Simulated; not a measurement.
# Au: random displacements

This session takes Au and sets out to compute energies and forces of randomly disturbed cells.

The COD cell was measured well above room temperature, so it is larger than a cold one.

Method: DFT PBEsol, scalar-relativistic, plane waves, PAW.

## 1. The starting structure

It takes space group Fm-3m (No. 225, cubic). Conventional cell: a = 4.091 Å, b = 4.091 Å, c = 4.091 Å, α = 90.00°, β = 90.00°, γ = 90.00°. Around Au (site symmetry m-3m) lie 12 Au at 2.89 Å.

Coordinates:

```cif
data_structure
_symmetry_space_group_name_H-M 'Fm-3m'
_symmetry_Int_Tables_number 225
_cell_length_a 4.0910
_cell_length_b 4.0910
_cell_length_c 4.0910
_cell_angle_alpha 90.000
_cell_angle_beta 90.000
_cell_angle_gamma 90.000
_cell_volume 68.47
loop_
_atom_site_label
_atom_site_type_symbol
_atom_site_symmetry_multiplicity
_atom_site_Wyckoff_symbol
_atom_site_fract_x
_atom_site_fract_y
_atom_site_fract_z
_atom_site_occupancy
Au1 Au 4 a 0.00000 0.00000 0.00000 1
```

No relaxation comes first: the listed cell is the starting point.

## 2. Zero of energy

The cell is repeated 8 times, 8 atoms in all. Reference values: F = -104056.8094 eV; pressure -0.96 GPa; largest force 0.000 eV/Å; gap on the mesh none (metal). It was computed beforehand with the settings of the runs below.

## 3. Setting up random displacements

All atoms are moved at random with no net shift, in some cells together with a random strain.

## 4. rms move = 0.046 Å

File input.yaml:

```yaml
crystal:
  lattice:
    - [-3.9915227892, -3.7150102932, -0.1729676602]
    - [0.3139010866, -3.8559437196, 4.1191467041]
    - [-4.0085622458, 0.1900071168, 3.9952527343]
  atoms:
    - { symbol: Au, position: [0.4953030441, -0.0003064117, 0.0011812189] }
    - { symbol: Au, position: [0.0085454507, 0.0012291421, -0.0045491369] }
    - { symbol: Au, position: [0.5046869785, 0.4989678736, -0.002721943] }
    - { symbol: Au, position: [0.0058176836, 0.5015269827, -0.008519639] }
    - { symbol: Au, position: [0.4973962706, 0.0061897973, 0.5063531619] }
    - { symbol: Au, position: [-0.0109130823, -0.0062423682, 0.5146473077] }
    - { symbol: Au, position: [0.4991239764, 0.4939904514, 0.501882095] }
    - { symbol: Au, position: [3.96784e-05, 0.5046445328, 0.4917269354] }
basis:
  ecutwfc: 420
kpoints:
  mp_grid: { grid: [10, 10, 10] }
hamiltonian:
  xc: pbesol
scf:
  occupations: { method: gaussian, width: 0.15 }
output:
  forces: true
  stress: true
  eigenvalues: true
```

Launch:

```bash
dft run input.yaml --threads 2 --pin off --max-ram 5120MiB --backend cpu --events-out ev --progress --plain --runs-dir out
```

The log of the run, shortened:

```text
Warning: RAYON_NUM_THREADS=2 ignored (pool sized by the plan → 2); use --threads N
[...]
Pseudopotentials: kind: paw
Pseudopotential: Au, paw, valence charge 19, recommended cutoff 420 eV (normal), Au.paw
Functional definition: PBEsol
[...]
Crystal: 8 atoms, lattice volume = 133.279 Å³
Basis set: ecut = 420 eV, 2611 PW (Γ), exchange–correlation on 80×80×80 points (8 copies of the dense FFT grid, shifted against one another)
Bands: 92, of which v1, the nominal top of the filled ones, is band 76 counted from 1 (75 counted from 0)
Symmetry: 1 space group operations
Space group: P1 (ITA 1), of the structure as read, at distance tolerance 5.1e-5 Å
k-points: 504 of 1000 (time reversal used)
[...]
SCF iter   1: F=—  HF=-104056.475027 eV  |F-HF|=—  |Δ(HF+E_count)|=         —  Δρ=6.50e-3  dr2=5.23e-2  ethr=1.77e-3  ⟨swp⟩=5.0  Hψ=144270  notcnv=0  defer=1320
[...]
SCF iter   6: F=-104056.463169 eV  HF=-104056.463170 eV  |F-HF|=5.37e-9  |Δ(HF+E_count)|=   2.64e-8  Δρ=4.17e-6  dr2=2.05e-8  ethr=6.58e-11  ⟨swp⟩=9.9  Hψ=205839  notcnv=0
[...]
SCF converged after 6 iterations
Free energy (F): -104056.463169 eV
[...]
E sigma→0 (E₀):  -104056.448827 eV
Entropy (-TS):   -0.028684 eV (-3.586 meV/atom)
Fermi energy:    21.086011 eV
[...]
--- Forces (eV/Å), atoms counted from 1 ---
  atom   1  Au    -0.69073337    -0.09896247     0.43078158
  atom   2  Au     0.26655897     0.55368373     0.34834653
  atom   3  Au    -0.04096142     0.05718267    -0.06908434
  atom   4  Au    -0.13834375     0.21133192     0.20889370
  atom   5  Au     0.52924198     0.32862496    -0.73069257
  atom   6  Au    -0.08150908    -0.68754561    -0.25407993
  atom   7  Au     0.08619156    -0.52758598     0.16607869
  atom   8  Au     0.06955447     0.16327029    -0.10024248
[...]
--- Stress (GPa, compression-positive) ---
        7.047032       5.029984      -1.251196
        5.029983       7.107560       0.253893
       -1.251196       0.253893       4.278603
  P = ⅓ Tr σ = 6.1444 GPa (61.444 kbar)
--- Band table (eV; the first three rows and the last of 504) ---
[...]
```

Run time: 2.7 min. Hardware: 2 threads of Oxide Virtual Turin-like (Zen 5), shared host; peak memory 3.6 GiB.

## 5. At rms move = 0.051 Å

File input.yaml:

```yaml
crystal:
  lattice:
    - [-4.3376756257, -4.4718973748, 0.1503375305]
    - [-0.1760450407, -4.4461898646, 3.8462820152]
    - [-4.3526390017, -0.1353741546, 3.8869529013]
  atoms:
    - { symbol: Au, position: [0.5036141748, 0.0095263534, -0.0051028028] }
    - { symbol: Au, position: [0.0058876787, 0.0023183679, 2.95851e-05] }
    - { symbol: Au, position: [0.4992102824, 0.4923860883, 0.0090068742] }
    - { symbol: Au, position: [-0.0016547648, 0.4999595549, -0.0052379817] }
    - { symbol: Au, position: [0.5001740994, 0.0009964077, 0.4952949539] }
    - { symbol: Au, position: [0.0052694506, 0.0066906322, 0.491695468] }
    - { symbol: Au, position: [0.4900117965, 0.4892072878, 0.5072236443] }
    - { symbol: Au, position: [-0.0025127175, 0.4989153079, 0.507090259] }
basis:
  ecutwfc: 420
kpoints:
  mp_grid: { grid: [10, 10, 10] }
hamiltonian:
  xc: pbesol
scf:
  occupations: { method: gaussian, width: 0.15 }
output:
  forces: true
  stress: true
  eigenvalues: true
```

Launch:

```bash
dft run input.yaml --threads 2 --pin off --max-ram 5120MiB --backend cpu --events-out ev --progress --plain --runs-dir out
```

The log of the run, shortened:

```text
Warning: RAYON_NUM_THREADS=2 ignored (pool sized by the plan → 2); use --threads N
[...]
[... 3 set-up lines as earlier in the session ...]
[...]
Crystal: 8 atoms, lattice volume = 141.606 Å³
Basis set: ecut = 420 eV, 2769 PW (Γ), exchange–correlation on 90×80×80 points (8 copies of the dense FFT grid, shifted against one another)
Bands: 92, of which v1, the nominal top of the filled ones, is band 76 counted from 1 (75 counted from 0)
[... 1 set-up line as earlier in the session ...]
Space group: P1 (ITA 1), of the structure as read, at distance tolerance 5.2e-5 Å
k-points: 504 of 1000 (time reversal used)
[...]
SCF iter   1: F=—  HF=-104056.509630 eV  |F-HF|=—  |Δ(HF+E_count)|=         —  Δρ=6.46e-3  dr2=5.60e-2  ethr=1.77e-3  ⟨swp⟩=5.0  Hψ=144491  notcnv=0  defer=1249
[...]
SCF iter   6: F=-104056.497207 eV  HF=-104056.497207 eV  |F-HF|=5.11e-9  |Δ(HF+E_count)|=   1.06e-8  Δρ=4.39e-6  dr2=2.55e-8  ethr=6.58e-11  ⟨swp⟩=9.9  Hψ=215232  notcnv=0
[...]
SCF converged after 6 iterations
Free energy (F): -104056.497207 eV
[...]
E sigma→0 (E₀):  -104056.484597 eV
Entropy (-TS):   -0.025220 eV (-3.152 meV/atom)
Fermi energy:    19.412319 eV
[...]
--- Forces (eV/Å), atoms counted from 1 ---
  atom   1  Au    -0.13724784     0.22532374    -0.26685637
  atom   2  Au    -0.04431495     0.20811689    -0.23245127
  atom   3  Au     0.27157555    -0.25913267     0.08347857
  atom   4  Au    -0.05066542     0.03635990     0.48724108
  atom   5  Au    -0.22008524     0.23825028    -0.16351206
  atom   6  Au    -0.12333024     0.09797040     0.03859330
  atom   7  Au    -0.02177707    -0.53943516     0.06689748
  atom   8  Au     0.32584530    -0.00745091    -0.01339155
[...]
--- Stress (GPa, compression-positive) ---
       -3.985326      -0.005722       2.531230
       -0.005722      -6.683149       0.613030
        2.531230       0.613030      -3.678142
  P = ⅓ Tr σ = -4.7822 GPa (-47.822 kbar)
--- Band table (eV; the first three rows and the last of 504) ---
[...]
```

Run time: 3.3 min. Hardware: 2 threads of Oxide Virtual Turin-like (Zen 5), shared host; peak memory 3.8 GiB.

## 6. Point rms move = 0.410 Å

File input.yaml:

```yaml
crystal:
  lattice:
    - [-4.0702973441, -4.1449883453, -0.0075464348]
    - [-0.0115229065, -4.1259190041, 4.0954446665]
    - [-4.0763604077, 0.0136094983, 4.1205770713]
  atoms:
    - { symbol: Au, position: [0.5650928245, -0.0242530096, -0.0348805514] }
    - { symbol: Au, position: [-0.0855400497, 0.0422745515, 0.1073253687] }
    - { symbol: Au, position: [0.4796139212, 0.5016509316, -0.0298472586] }
    - { symbol: Au, position: [0.0112822609, 0.4832683709, 0.0093473086] }
    - { symbol: Au, position: [0.5499950815, -0.0933533319, 0.4303817285] }
    - { symbol: Au, position: [0.0213037979, 0.0332815906, 0.4694962084] }
    - { symbol: Au, position: [0.4501457323, 0.5121646388, 0.5769458675] }
    - { symbol: Au, position: [0.0081064315, 0.5449662582, 0.4712313281] }
basis:
  ecutwfc: 420
kpoints:
  mp_grid: { grid: [10, 10, 10] }
hamiltonian:
  xc: pbesol
scf:
  occupations: { method: gaussian, width: 0.15 }
output:
  forces: true
  stress: true
  eigenvalues: true
```

Launch:

```bash
dft run input.yaml --threads 2 --pin off --max-ram 5120MiB --backend cpu --events-out ev --progress --plain --runs-dir out
```

The log of the run, shortened:

```text
[...]
SCF converged after 8 iterations
Free energy (F): -104049.833180 eV
[...]
E sigma→0 (E₀):  -104049.820619 eV
Entropy (-TS):   -0.025122 eV (-3.140 meV/atom)
Fermi energy:    20.105101 eV
[...]
--- Forces (eV/Å), atoms counted from 1 ---
  atom   1  Au     2.52697378     0.66521599    -2.07656735
  atom   2  Au     2.15676816    -8.75690818    -5.62559755
  atom   3  Au    -4.22397726    -1.13475645     4.65483904
  atom   4  Au     1.23082049     0.50691213     1.19137700
  atom   5  Au     1.67387147     2.74412349     9.52462314
  atom   6  Au    -2.47063781     0.22072669     2.68088431
  atom   7  Au     3.24438917     4.88659576    -8.05075644
  atom   8  Au    -4.13821377     0.86809025    -2.29877289
[...]
--- Stress (GPa, compression-positive) ---
       31.626964      -0.075638      -6.296842
       -0.075638      45.747204       0.539065
       -6.296842       0.539065      22.388280
  P = ⅓ Tr σ = 33.2541 GPa (332.541 kbar)
--- Band table (eV; the first three rows and the last of 504) ---
[...]
```

Run time: 3.7 min. Hardware: 2 threads of Oxide Virtual Turin-like (Zen 5), shared host; peak memory 3.7 GiB.

## 7. Point rms move = 0.290 Å

File input.yaml:

```yaml
crystal:
  lattice:
    - [-4.1376707273, -4.0721538594, -0.0903668816]
    - [-0.1702684705, -3.8115185073, 3.9166243796]
    - [-4.0828321105, 0.0355282647, 4.1224211149]
  atoms:
    - { symbol: Au, position: [0.4799105781, -0.0330871911, 0.0147530419] }
    - { symbol: Au, position: [0.04171797, 0.0502596734, -0.055424641] }
    - { symbol: Au, position: [0.4651406781, 0.4893200498, 0.0478753992] }
    - { symbol: Au, position: [0.0103530278, 0.5210431233, -0.0499868102] }
    - { symbol: Au, position: [0.4156034234, -0.0055103834, 0.5417175797] }
    - { symbol: Au, position: [0.0199098836, -0.0129115374, 0.4739713596] }
    - { symbol: Au, position: [0.5604058733, 0.4773865569, 0.5038143226] }
    - { symbol: Au, position: [0.0069585657, 0.5134997084, 0.5232797483] }
basis:
  ecutwfc: 420
kpoints:
  mp_grid: { grid: [10, 10, 10] }
hamiltonian:
  xc: pbesol
scf:
  occupations: { method: gaussian, width: 0.15 }
output:
  forces: true
  stress: true
  eigenvalues: true
```

Launch:

```bash
dft run input.yaml --threads 2 --pin off --max-ram 5120MiB --backend cpu --events-out ev --progress --plain --runs-dir out
```

The log of the run, shortened:

```text
[...]
SCF converged after 7 iterations
Free energy (F): -104052.643710 eV
[...]
E sigma→0 (E₀):  -104052.631489 eV
Entropy (-TS):   -0.024442 eV (-3.055 meV/atom)
Fermi energy:    22.047271 eV
[...]
--- Forces (eV/Å), atoms counted from 1 ---
  atom   1  Au    -1.74251011    -3.31315165     0.59111921
  atom   2  Au    -0.72574630     8.58113365     3.38726879
  atom   3  Au    -0.45190867     0.97258221    -1.99568423
  atom   4  Au    -2.53047072    -0.64518542     3.81868737
  atom   5  Au    -1.91010713    -5.19693834    -4.90786421
  atom   6  Au     2.27478734    -0.59511065     1.64995608
  atom   7  Au    -0.08310236     0.93256608    -0.66524783
  atom   8  Au     5.16904830    -0.73588895    -1.87824727
[...]
--- Stress (GPa, compression-positive) ---
       27.561413      -4.485523      -0.943211
       -4.485523      31.208226      -2.754247
       -0.943211      -2.754247      34.955651
  P = ⅓ Tr σ = 31.2418 GPa (312.418 kbar)
--- Band table (eV; the first three rows and the last of 504) ---
[...]
```

It took 3.1 min on 2 threads of Oxide Virtual Turin-like (Zen 5), shared host; peak memory 3.5 GiB.

## 8. Point rms move = 0.328 Å

File input.yaml:

```yaml
crystal:
  lattice:
    - [-4.091, -4.091, 0.0]
    - [0.0, -4.091, 4.091]
    - [-4.091, 0.0, 4.091]
  atoms:
    - { symbol: Au, position: [0.5363638406, -0.0389673273, 0.0695201156] }
    - { symbol: Au, position: [0.0037710481, 0.0102236261, -0.0742247415] }
    - { symbol: Au, position: [0.5058368984, 0.4715333158, 0.0013744531] }
    - { symbol: Au, position: [0.0041735867, 0.5548452896, -0.08373844] }
    - { symbol: Au, position: [0.4462746223, 0.0410823158, 0.5328736298] }
    - { symbol: Au, position: [0.0199569653, 0.0205285408, 0.5045519579] }
    - { symbol: Au, position: [0.4790574726, 0.4719170784, 0.566550659] }
    - { symbol: Au, position: [0.0045655659, 0.4688371609, 0.4830923661] }
basis:
  ecutwfc: 420
kpoints:
  mp_grid: { grid: [10, 10, 10] }
hamiltonian:
  xc: pbesol
scf:
  occupations: { method: gaussian, width: 0.15 }
output:
  forces: true
  stress: true
  eigenvalues: true
```

Launch:

```bash
dft run input.yaml --threads 2 --pin off --max-ram 5120MiB --backend cpu --events-out ev --progress --plain --runs-dir out
```

The log of the run, shortened:

```text
Warning: RAYON_NUM_THREADS=2 ignored (pool sized by the plan → 2); use --threads N
[...]
[... 3 set-up lines as earlier in the session ...]
[...]
Crystal: 8 atoms, lattice volume = 136.936 Å³
Basis set: ecut = 420 eV, 2685 PW (Γ), exchange–correlation on 80×80×80 points (8 copies of the dense FFT grid, shifted against one another)
Bands: 92, of which v1, the nominal top of the filled ones, is band 76 counted from 1 (75 counted from 0)
[... 2 set-up lines as earlier in the session ...]
k-points: 504 of 1000 (time reversal used)
[...]
SCF iter   1: F=—  HF=-104052.333476 eV  |F-HF|=—  |Δ(HF+E_count)|=         —  Δρ=7.31e-3  dr2=6.80e-2  ethr=1.77e-3  ⟨swp⟩=5.7  Hψ=164137  notcnv=0  defer=1882
[...]
SCF iter   7: F=-104052.314662 eV  HF=-104052.314662 eV  |F-HF|=3.67e-8  |Δ(HF+E_count)|=   1.47e-7  Δρ=5.71e-6  dr2=6.82e-8  ethr=6.58e-11  ⟨swp⟩=10.0  Hψ=212808  notcnv=0
[...]
SCF converged after 7 iterations
Free energy (F): -104052.314662 eV
[...]
E sigma→0 (E₀):  -104052.302030 eV
Entropy (-TS):   -0.025263 eV (-3.158 meV/atom)
Fermi energy:    20.395077 eV
[...]
--- Forces (eV/Å), atoms counted from 1 ---
  atom   1  Au     1.98421003     2.55789845    -0.14021769
  atom   2  Au    -6.05034331     1.32524325     5.81328702
  atom   3  Au    -0.57991856    -1.11354463     1.89213914
  atom   4  Au    -1.16438075     4.28029556     0.73108442
  atom   5  Au    -3.91058000    -3.14849387    -2.98442776
  atom   6  Au     6.02907937     1.50053421    -5.41457242
  atom   7  Au     0.41092162    -2.28226394    -2.91565259
  atom   8  Au     3.28101487    -3.11966173     3.01834789
[...]
--- Stress (GPa, compression-positive) ---
       18.368431       2.200495      -0.976396
        2.200495      25.188296       3.789426
       -0.976396       3.789426      26.814695
  P = ⅓ Tr σ = 23.4571 GPa (234.571 kbar)
--- Band table (eV; the first three rows and the last of 504) ---
[...]
```

Wall time 2.7 min (2 threads of Oxide Virtual Turin-like (Zen 5), shared host); peak memory 3.7 GiB.

## 9. At rms move = 0.277 Å

File input.yaml:

```yaml
crystal:
  lattice:
    - [-4.1053138124, -4.1309708284, -0.0134317295]
    - [-0.0048994431, -4.1126396558, 4.0528488108]
    - [-4.0889640022, -0.0029180808, 4.0548301732]
  atoms:
    - { symbol: Au, position: [0.4828041368, 0.0200154168, 0.0153263065] }
    - { symbol: Au, position: [-0.0065606278, -0.024616715, 0.0424976048] }
    - { symbol: Au, position: [0.5598806996, 0.4536614958, -0.0023584517] }
    - { symbol: Au, position: [0.0220911668, 0.4989660222, -0.008939913] }
    - { symbol: Au, position: [0.5137988573, -0.046777953, 0.4602712623] }
    - { symbol: Au, position: [-0.0087427136, 0.0464279749, 0.5357054229] }
    - { symbol: Au, position: [0.4446479432, 0.5458003533, 0.4711679297] }
    - { symbol: Au, position: [-0.0079194623, 0.506523405, 0.4863298385] }
basis:
  ecutwfc: 420
kpoints:
  mp_grid: { grid: [10, 10, 10] }
hamiltonian:
  xc: pbesol
scf:
  occupations: { method: gaussian, width: 0.15 }
output:
  forces: true
  stress: true
  eigenvalues: true
```

Launch:

```bash
dft run input.yaml --threads 2 --pin off --max-ram 5120MiB --backend cpu --events-out ev --progress --plain --runs-dir out
```

The log of the run, shortened:

```text
[...]
SCF converged after 7 iterations
Free energy (F): -104054.778913 eV
[...]
E sigma→0 (E₀):  -104054.766631 eV
Entropy (-TS):   -0.024565 eV (-3.071 meV/atom)
Fermi energy:    20.315729 eV
[...]
--- Forces (eV/Å), atoms counted from 1 ---
  atom   1  Au     2.58735383    -0.09612954    -2.83868596
  atom   2  Au    -0.87447577    -1.84036894    -0.95660701
  atom   3  Au     1.41525133    -0.56090985     1.18209193
  atom   4  Au     0.52119798     0.23697515     0.20611705
  atom   5  Au    -2.68472412    -0.78239878     4.06754132
  atom   6  Au     1.25402110     2.25641309    -0.85455929
  atom   7  Au    -1.28734286     1.48809315    -1.49228347
  atom   8  Au    -0.93127701    -0.70167001     0.68637205
[...]
--- Stress (GPa, compression-positive) ---
        9.761472      -0.662240      -0.963025
       -0.662240      12.011146      -2.389109
       -0.963025      -2.389109      10.700619
  P = ⅓ Tr σ = 10.8244 GPa (108.244 kbar)
--- Band table (eV; the first three rows and the last of 504) ---
[...]
```

It took 2.7 min on 2 threads of Oxide Virtual Turin-like (Zen 5), shared host; peak memory 3.7 GiB.

[end of part 1 of 2]
